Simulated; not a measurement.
# MoRu (P-6m2): notebook

One crystal, MoRu, is run at these levels: r2SCAN, r2SCAN+D3(BJ), r2SCAN+D3(BJ)-ATM, r2SCAN+D4, r2SCAN+rVV10; tasks: relaxation of cell and atoms.

All numbers are computed with an electronic-structure code; they aren't measurements. Logs are shortened: lines on timing, memory, paths and dates and some standing lists are left out, and cuts for length are marked.

## (1) The structure

Symmetry: P-6m2, No. 187, hexagonal system. Conventional cell: a = 2.777 Å, b = 2.777 Å, c = 4.464 Å, α = 90.00°, β = 90.00°, γ = 120.00°. Ru (site symmetry -6m2) has 6 Mo at 2.75 Å and 6 Ru at 2.78 Å as nearest neighbours. Mo (site symmetry -6m2) is surrounded by 6 Ru at 2.75 Å and 6 Mo at 2.78 Å.

The cell comes from a database or a generator and needn't be the stable form of this composition.

## (2) Relaxation of cell and atoms, r2SCAN

Contents of input.yaml:

```yaml
crystal:
  lattice:
    - [2.777414796, 0.0, 0.0]
    - [-1.388707398, 2.4053117702, 0.0]
    - [0.0, 0.0, 4.463707]
  atoms:
    - { symbol: Ru, position: [0.3333333333, 0.6666666667, 0.5] }
    - { symbol: Mo, position: [0.6666666667, 0.3333333333, 0.0] }
hamiltonian:
  xc: r2scan
  pseudopotentials: { kind: paw }
kpoints:
  mp_grid: { grid: [11, 11, 6] }
scf:
  occupations: { method: fermi_dirac, width: 0.05 }
output:
  forces: true
  stress: true
  eigenvalues: true
relax:
  f_tol: 0.01
  max_steps: 40
  cell: { stress_tol: 0.05 }
```

Potentials or basis: built-in PAW.

On the command line:

```
$ dft run input.yaml --threads 2 --pin off --max-ram 5632MiB --backend cpu --events-out ev --progress --plain --runs-dir out
```

Log:

```text
Warning: RAYON_NUM_THREADS=2 ignored (pool sized by the plan → 2); use --threads N
Engine: dft, aarch64-unknown-linux-gnu
Pseudopotentials: kind: paw
Pseudopotential: Ru, paw, valence charge 16, recommended cutoff 500 eV (meta_gga), Ru.paw
Pseudopotential: Mo, paw, valence charge 14, recommended cutoff 500 eV (meta_gga), Mo.paw
Functional definition: r2SCAN
  parameter k0 = 0.174
  parameter k1 = 0.065
  parameter a1 = 4.9479
  exchange = r2scan_x(k0 = k0, k1 = k1, a1 = a1)
  correlation = r2scan_c
Crystal: 2 atoms, lattice volume = 29.820 Å³
Basis set: ecut = 500 eV, 725 PW (Γ), exchange–correlation on 96×96×144 points (64 copies of the dense FFT grid, shifted against one another)
Bands: 19, of which v1, the nominal top of the filled ones, is band 15 counted from 1 (14 counted from 0)
Symmetry: 12 space group operations
Space group: P-6m2 (ITA 187), of the structure as read, at distance tolerance 3.1e-5 Å
k-points: 64 of 726 (time reversal used)
Non-local potential: Ru, projectors of the file, l = 0: 3, l = 1: 2, l = 2: 2, l = 3: 1
Non-local potential: Mo, projectors of the file, l = 0: 3, l = 1: 2, l = 2: 2, l = 3: 1
PAW form: soft (Blöchl's): semilocal exchange-correlation on the pseudo side does not see the compensation charge
PAW frozen core: Ru, regenerated for the run's functional (the file was generated under x = pbe(κ = 0.804, μ = 0.2195149727645171), c = pbe(β = 0.06672455060314922))
PAW frozen core: Mo, regenerated for the run's functional (the file was generated under x = pbe(κ = 0.804, μ = 0.2195149727645171), c = pbe(β = 0.06672455060314922))
PAW one-centre angular grid: Ru, 590 points (default); XC on 160 Gauss nodes
PAW one-centre angular grid: Mo, 590 points (default); XC on 160 Gauss nodes
Initial density: superposition of atomic densities (neutral atoms: chi_scale 0, normalization atom), corrected by the library's trained network
Initial wavefunctions: pseudopotential atomic-orbital guess
Functional: x = r2scan, c = r2scan; τ floored in thin density (d = 2e-4 eV/Å³)
SCF iter   1: F=—  HF=-10858.091327 eV  |F-HF|=—  |Δ(HF+E_count)|=         —  Δρ=1.61e-2  dr2=9.87e-2  dr2_τ=2.39e-2  ethr=1.77e-3  ⟨swp⟩=5.5  Hψ=5367  notcnv=0
preconditioner: auto → none  [metal: Δε(μ)=0.027 eV  Ē_g=5.206 eV  σ=0.050 eV  W_gap=0.13  n_scr=8 (ndim 8)  ℏωp=25.4 eV  f_vac=0.000  D(μ)=2.28/eV (n_scr^D=22)  sad-step TF]
SCF iter   2: F=—  HF=-10858.100300 eV  |F-HF|=—  |Δ(HF+E_count)|=   8.97e-3  Δρ=1.01e-2  dr2=4.00e-2  dr2_τ=8.61e-3  ethr=3.29e-4  ⟨swp⟩=2.0  Hψ=1956  notcnv=0  defer=1
SCF iter   3: F=—  HF=-10858.105742 eV  |F-HF|=—  |Δ(HF+E_count)|=   5.44e-3  Δρ=1.05e-2  dr2=8.22e-2  dr2_τ=3.88e-3  ethr=1.33e-4  ⟨swp⟩=2.0  Hψ=1866  notcnv=0  defer=1
SCF iter   4: F=—  HF=-10858.100504 eV  |F-HF|=—  |Δ(HF+E_count)|=   5.24e-3  Δρ=2.10e-3  dr2=9.26e-4  dr2_τ=8.11e-5  ethr=1.33e-4  ⟨swp⟩=2.0  Hψ=1601  notcnv=0  defer=1
SCF iter   5: F=—  HF=-10858.100836 eV  |F-HF|=—  |Δ(HF+E_count)|=   3.32e-4  Δρ=3.91e-4  dr2=2.39e-5  dr2_τ=3.29e-6  ethr=3.09e-6  ⟨swp⟩=2.4  Hψ=2079  notcnv=0  defer=1
SCF iter   6: F=—  HF=-10858.100865 eV  |F-HF|=—  |Δ(HF+E_count)|=   2.92e-5  Δρ=1.50e-4  dr2=6.88e-6  dr2_τ=5.54e-7  ethr=7.95e-8  ⟨swp⟩=2.3  Hψ=2054  notcnv=0  defer=1
SCF iter   7: F=—  HF=-10858.100867 eV  |F-HF|=—  |Δ(HF+E_count)|=   2.02e-6  Δρ=2.84e-5  dr2=4.42e-7  dr2_τ=5.29e-8  ethr=2.29e-8  ⟨swp⟩=2.0  Hψ=1683  notcnv=0  defer=1
SCF iter   8: F=-10858.100867 eV  HF=-10858.100867 eV  |F-HF|=1.93e-8  |Δ(HF+E_count)|=   4.03e-8  Δρ=7.57e-6  dr2=2.70e-8  dr2_τ=1.57e-9  ethr=3.33e-10  ⟨swp⟩=4.1  Hψ=4305  notcnv=0
SCF 1 converged in 8 iterations: F = -10858.100867 eV  dr2 = 2.70e-8
relax step   1: F+E_penalty+E_count = -10858.10086696 eV  Δ(F+E_penalty+E_count) = +0.000e0 eV  max|allowed force component| = 2.429e-17 eV/Å  Δτ_max = 0.0000 Å  P = -7.069 GPa  Ω = 29.820 Å³  (8 SCF iters, dr2 threshold 1.00e-7 eV, accepted)
Crystal: 2 atoms, lattice volume = 27.824 Å³
Basis set: ecut = 500 eV, 699 PW (Γ), exchange–correlation on 96×96×144 points (64 copies of the dense FFT grid, shifted against one another)
Initial density: handed on by an earlier stage of this run
Initial wavefunctions: those handed on with the density
iter 1 solved again at ethr=2.37e-4 eV; its pass at ethr=3.10e-3 eV (dr2=7.12e-2 eV) is discarded
[... 32 lines left out ...]
Crystal: 2 atoms, lattice volume = 29.073 Å³
iter 1 solved again at ethr=1.86e-7 eV; its pass at ethr=3.10e-3 eV (dr2=5.58e-5 eV) is discarded
SCF iter   1: F=—  HF=-10858.118585 eV  |F-HF|=—  |Δ(HF+E_count)|=         —  Δρ=3.34e-4  dr2=5.66e-5  dr2_τ=1.89e-4  ethr=1.86e-7  ⟨swp⟩=2.0  Hψ=6379  notcnv=0
preconditioner: auto → none  [metal: Δε(μ)=0.020 eV  Ē_g=5.329 eV  σ=0.050 eV  W_gap=0.10  n_scr=8 (ndim 8)  ℏωp=25.8 eV  f_vac=0.000  D(μ)=2.32/eV (n_scr^D=22)]
SCF iter   2: F=—  HF=-10858.118913 eV  |F-HF|=—  |Δ(HF+E_count)|=   3.28e-4  Δρ=1.31e-3  dr2=1.28e-3  dr2_τ=6.84e-5  ethr=1.86e-7  ⟨swp⟩=2.0  Hψ=2178  notcnv=0  recentre
SCF iter   3: F=—  HF=-10858.118811 eV  |F-HF|=—  |Δ(HF+E_count)|=   1.03e-4  Δρ=8.97e-5  dr2=9.28e-7  dr2_τ=2.75e-7  ethr=1.86e-7  ⟨swp⟩=2.0  Hψ=1686  notcnv=0
SCF iter   4: F=—  HF=-10858.118811 eV  |F-HF|=—  |Δ(HF+E_count)|=   3.86e-7  Δρ=5.81e-5  dr2=3.35e-7  dr2_τ=8.84e-8  ethr=6.67e-10  ⟨swp⟩=5.2  Hψ=5410  notcnv=0
SCF iter   5: F=-10858.118811 eV  HF=-10858.118811 eV  |F-HF|=5.88e-8  |Δ(HF+E_count)|=   4.51e-7  Δρ=1.59e-5  dr2=8.54e-8  dr2_τ=7.73e-9  ethr=6.67e-10  ⟨swp⟩=4.3  Hψ=4659  notcnv=0
SCF 4 converged in 5 iterations: F = -10858.118811 eV  dr2 = 8.54e-8
relax step   4: F+E_penalty+E_count = -10858.11881131 eV  Δ(F+E_penalty+E_count) = -1.478e-4 eV  max|allowed force component| = 1.619e-17 eV/Å  Δτ_max = 0.0000 Å  P = +0.035 GPa  Ω = 29.073 Å³  energy of the carried Pulay correction = +4.449e-4 eV  (5 SCF iters, dr2 threshold 2.00e-7 eV, accepted)
Initial wavefunctions: pseudopotential atomic-orbital guess (no wavefunctions were taken with the density)
iter 1 solved again at ethr=4.27e-8 eV; its pass at ethr=3.10e-3 eV (dr2=1.28e-5 eV) is discarded
SCF iter   1: F=—  HF=-10858.118398 eV  |F-HF|=—  |Δ(HF+E_count)|=         —  Δρ=8.19e-5  dr2=2.86e-7  dr2_τ=2.58e-6  ethr=4.27e-8  ⟨swp⟩=3.3  Hψ=8835  notcnv=0
preconditioner: auto → none  [metal: Δε(μ)=0.020 eV  Ē_g=5.328 eV  σ=0.050 eV  W_gap=0.10  n_scr=8 (ndim 8)  ℏωp=25.8 eV  f_vac=0.000  D(μ)=2.32/eV (n_scr^D=22)]
SCF iter   2: F=—  HF=-10858.118398 eV  |F-HF|=—  |Δ(HF+E_count)|=   4.18e-7  Δρ=5.08e-5  dr2=8.21e-7  dr2_τ=9.42e-8  ethr=9.53e-10  ⟨swp⟩=2.1  Hψ=1748  notcnv=0
SCF iter   3: F=—  HF=-10858.118398 eV  |F-HF|=—  |Δ(HF+E_count)|=   2.90e-7  Δρ=7.67e-5  dr2=3.99e-6  dr2_τ=2.39e-7  ethr=9.53e-10  ⟨swp⟩=2.3  Hψ=1864  notcnv=0  recentre
SCF iter   4: F=—  HF=-10858.118398 eV  |F-HF|=—  |Δ(HF+E_count)|=   2.74e-7  Δρ=3.35e-6  dr2=2.26e-9  dr2_τ=5.05e-10  ethr=9.53e-10  ⟨swp⟩=2.0  Hψ=1669  notcnv=0
SCF iter   5: F=—  HF=-10858.118398 eV  |F-HF|=—  |Δ(HF+E_count)|=  6.68e-10  Δρ=1.34e-6  dr2=8.90e-11  dr2_τ=1.71e-10  ethr=7.53e-12  ⟨swp⟩=2.0  Hψ=2074  notcnv=0
SCF iter   6: F=—  HF=-10858.118398 eV  |F-HF|=—  |Δ(HF+E_count)|=  2.24e-10  Δρ=5.03e-7  dr2=2.22e-11  dr2_τ=1.37e-11  ethr=1.00e-12  ⟨swp⟩=6.0  Hψ=5698  notcnv=0
SCF iter   7: F=-10858.118398 eV  HF=-10858.118398 eV  |F-HF|=5.46e-12  |Δ(HF+E_count)|=  2.91e-11  Δρ=7.94e-8  dr2=1.53e-12  dr2_τ=2.79e-13  ethr=1.00e-12  ⟨swp⟩=5.3  Hψ=5175  notcnv=0
SCF 5 converged in 7 iterations: F = -10858.118398 eV  dr2 = 1.53e-12
relax step   5: F+E_penalty+E_count = -10858.11839771 eV  Δ(F+E_penalty+E_count) = +4.136e-4 eV  max|allowed force component| = 1.619e-17 eV/Å  Δτ_max = 0.0000 Å  P = +0.023 GPa  Ω = 29.073 Å³  stress off target by 3.66e-2 GPa  SCF on the basis re-selected at this cell (its energy is not comparable with the rows above)  (7 SCF iters)
basis re-selected at this cell: Δ(F+E_penalty+E_count) = +4.136e-4 eV, ΔP = -0.012 GPa vs the last step (what re-selecting the basis moved, of the pressure what is left beyond the Pulay correction that the steps carried, after the strain that the cell walked since its last selection, with what the two solves' SCF thresholds leave and, on support functions, any second-order correction that the steps lacked; it is no measure of the basis error at this ecutwfc). This SCF's stress stands 3.66e-2 GPa from its target on what of the cell is left free (relax.cell.stress_tol is 5.00e-2 GPa) and its largest allowed force component is 1.62e-17 eV/Å (relax.f_tol is 1.00e-2 eV/Å): within both
SCF converged after 7 iterations
Free energy (F): -10858.118398 eV
Harris-Foulkes:  -10858.118398 eV  (|F-HF|=5.46e-12)
Internal energy: -10858.100414 eV  (E = F + TS)
E sigma→0 (E₀):  -10858.109406 eV
Entropy (-TS):   -0.017983 eV (-8.992 meV/atom)
Fermi energy:    21.829115 eV
--- Per-component energies (eV) ---
  E_band       = -136.019644
  E_kinetic    = 955.555948
  E_local      = -2081.647072  (includes V_loc(G=0)·N_el)
  E_nonlocal   = 485.803513
  E_hartree    = 682.732781
  E_xc         = -362.949819
  E_vxc        = -523.750044  (∫ρ·V_xc dr)
  E_paw        = -6696.398468  (= ΣΔE_a)
  E_vpaw       = -373.406119  (= ΣTr[D̂ρ^β])
  E_aug_tail   = 0.000097  (compensation charges beyond the density's cutoff)
  E_vtau       = 35.958432  (kinetic-family band-sum trace: ∫τ·v_τ [+ j·A + Jᵃ·Aᵃ] dr)
  E_ewald      = -3840.665234
  E_core_change = -0.532159  (= ΣΔE_core)
  E_smearing   = -0.017983  (= −TS)
  E_closure    = 0.000000  (closes the sum)
  Σ components = -10858.118398   (vs F -10858.118398, Δ=0.00e0)
--- Forces (eV/Å), atoms counted from 1 ---
  atom   1  Ru     0.00000000     0.00000000     0.00000000
  atom   2  Mo     0.00000000    -0.00000000    -0.00000000
  max |Σ_I F_I| component: 2.08e-17 eV/Å
--- Stress (GPa, compression-positive) ---
        0.036570       0.000000       0.000000
        0.000000       0.036570       0.000000
        0.000000       0.000000      -0.004316
  P = ⅓ Tr σ = 0.0229 GPa (0.229 kbar)
--- Band table (eV; the first three rows and the last of 64) ---
  k-point 0: bands = ["-52.7992", "-40.8472", "-22.0439", "-21.6701", "-21.6701", "-14.1867", "-13.4384", "-13.4384", "14.2917", "16.2927", "19.9301", "19.9301", "20.4165", "21.4058", "21.4058", "21.5064", "21.5064", "23.6153", "24.9977"]
  k-point 1: bands = ["-52.7990", "-40.8482", "-22.0317", "-21.6699", "-21.6699", "-14.2096", "-13.4388", "-13.4388", "14.6072", "16.3878", "19.8435", "19.8435", "20.2384", "20.9911", "20.9911", "22.0798", "22.0798", "22.7722", "25.0156"]
  k-point 2: bands = ["-52.7987", "-40.8502", "-22.0074", "-21.6696", "-21.6696", "-14.2555", "-13.4397", "-13.4397", "15.4319", "16.5597", "19.7387", "19.7387", "19.8296", "20.6025", "20.6025", "21.1967", "22.8162", "22.8162", "24.9426"]
  k-point 63: bands = ["-52.6960", "-40.6039", "-22.2007", "-22.0683", "-21.9063", "-14.4770", "-14.2255", "-14.0062", "17.6811", "17.6900", "18.5150", "18.6724", "19.6519", "20.4126", "21.8559", "22.1513", "24.1945", "25.1980", "30.0379"]
--- Relaxed structure (4 steps of the walk, 3 accepted, 1 SCFs on fresh bases) ---
  F+E_penalty+E_count = -10858.11839771 eV   max|allowed force component| = 1.619e-17 eV/Å   (the final SCF, on the basis selected at the relaxed cell)
  cell:  # Å, volume = 29.0726 Å³
    - [2.7589680917661665, -9.199778223976684e-33, 6.899833667982513e-34]
    - [-1.3794840458830833, 2.3893364557001764, -8.289779718277568e-19]
    - [1.1089029944988792e-33, -1.538392994018788e-18, 4.410213846466835]
  atoms:
    - { symbol: Ru, position: [0.3333333333333333, 0.6666666666666666, 0.49999999999999994] }
    - { symbol: Mo, position: [0.6666666666666666, 0.33333333333333326, -1.2037062152420224e-34] }
```

Run time: 24 s. Hardware: 2 threads of Arm Neoverse V2, shared host; peak memory 0.45 GiB.

Results:

| Property | Result |
| --- | --- |
| Free energy | -10858.1184 eV |
| Relaxed volume | 14.54 Å³/atom |
| Relaxed cell | a = 2.759 Å, b = 2.759 Å, c = 4.410 Å, α = 90.00°, β = 90.00°, γ = 120.00° |
| Space group after relaxing (to 0.05 Å) | P-6m2 (No. 187) |
| Energy gained by relaxing | 8.8 meV/atom |
| Ionic steps | 4 |
| Pressure after relaxing | 0.0 GPa |
| Band gap on the k mesh | none (metal or under the smearing width) |

The path:
| step | energy change (eV) | largest force (eV/Å) | volume (Å³) |
| --- | --- | --- | --- |
| 1 | 0.0000 | 0.0000 | 29.82 |
| 2 | -0.0178 | 0.0000 | 29.13 |
| 3 | -0.0179 | 0.0000 | 29.07 |
| 4 | -0.0175 | 0.0000 | 29.07 |

Final structure:
```cif
data_structure
_symmetry_space_group_name_H-M 'P 1'
_symmetry_Int_Tables_number 1
_cell_length_a 2.7590
_cell_length_b 2.7590
_cell_length_c 4.4102
_cell_angle_alpha 90.000
_cell_angle_beta 90.000
_cell_angle_gamma 120.000
_cell_volume 29.07
loop_
_atom_site_label
_atom_site_type_symbol
_atom_site_fract_x
_atom_site_fract_y
_atom_site_fract_z
_atom_site_occupancy
Ru1 Ru 0.33333 0.66667 0.50000 1
Mo1 Mo 0.66667 0.33333 0.00000 1
```

Levels at points of the mesh, in eV from the Fermi level:
```
            k point  band 11  band 12  band 13  band 14  band 15  band 16  band 17  band 18  band 19
 (0.00, 0.00, 0.00)    -1.90    -1.90    -1.41    -0.42    -0.42    -0.32    -0.32     1.79     3.17
(0.00, 0.00, -0.50)    -2.27    -2.11    -2.11    -1.43    -1.40    -1.40     1.39     1.39     2.99
```

Caveat: the plane-wave basis is chosen anew once the cell has moved, so the energies of steps on either side of that aren't comparable; the PAW data sets come from PBE, with cores solved anew for the run's functional, which leaves a small shift of forces and pressure.

[end of part 1 of 3]
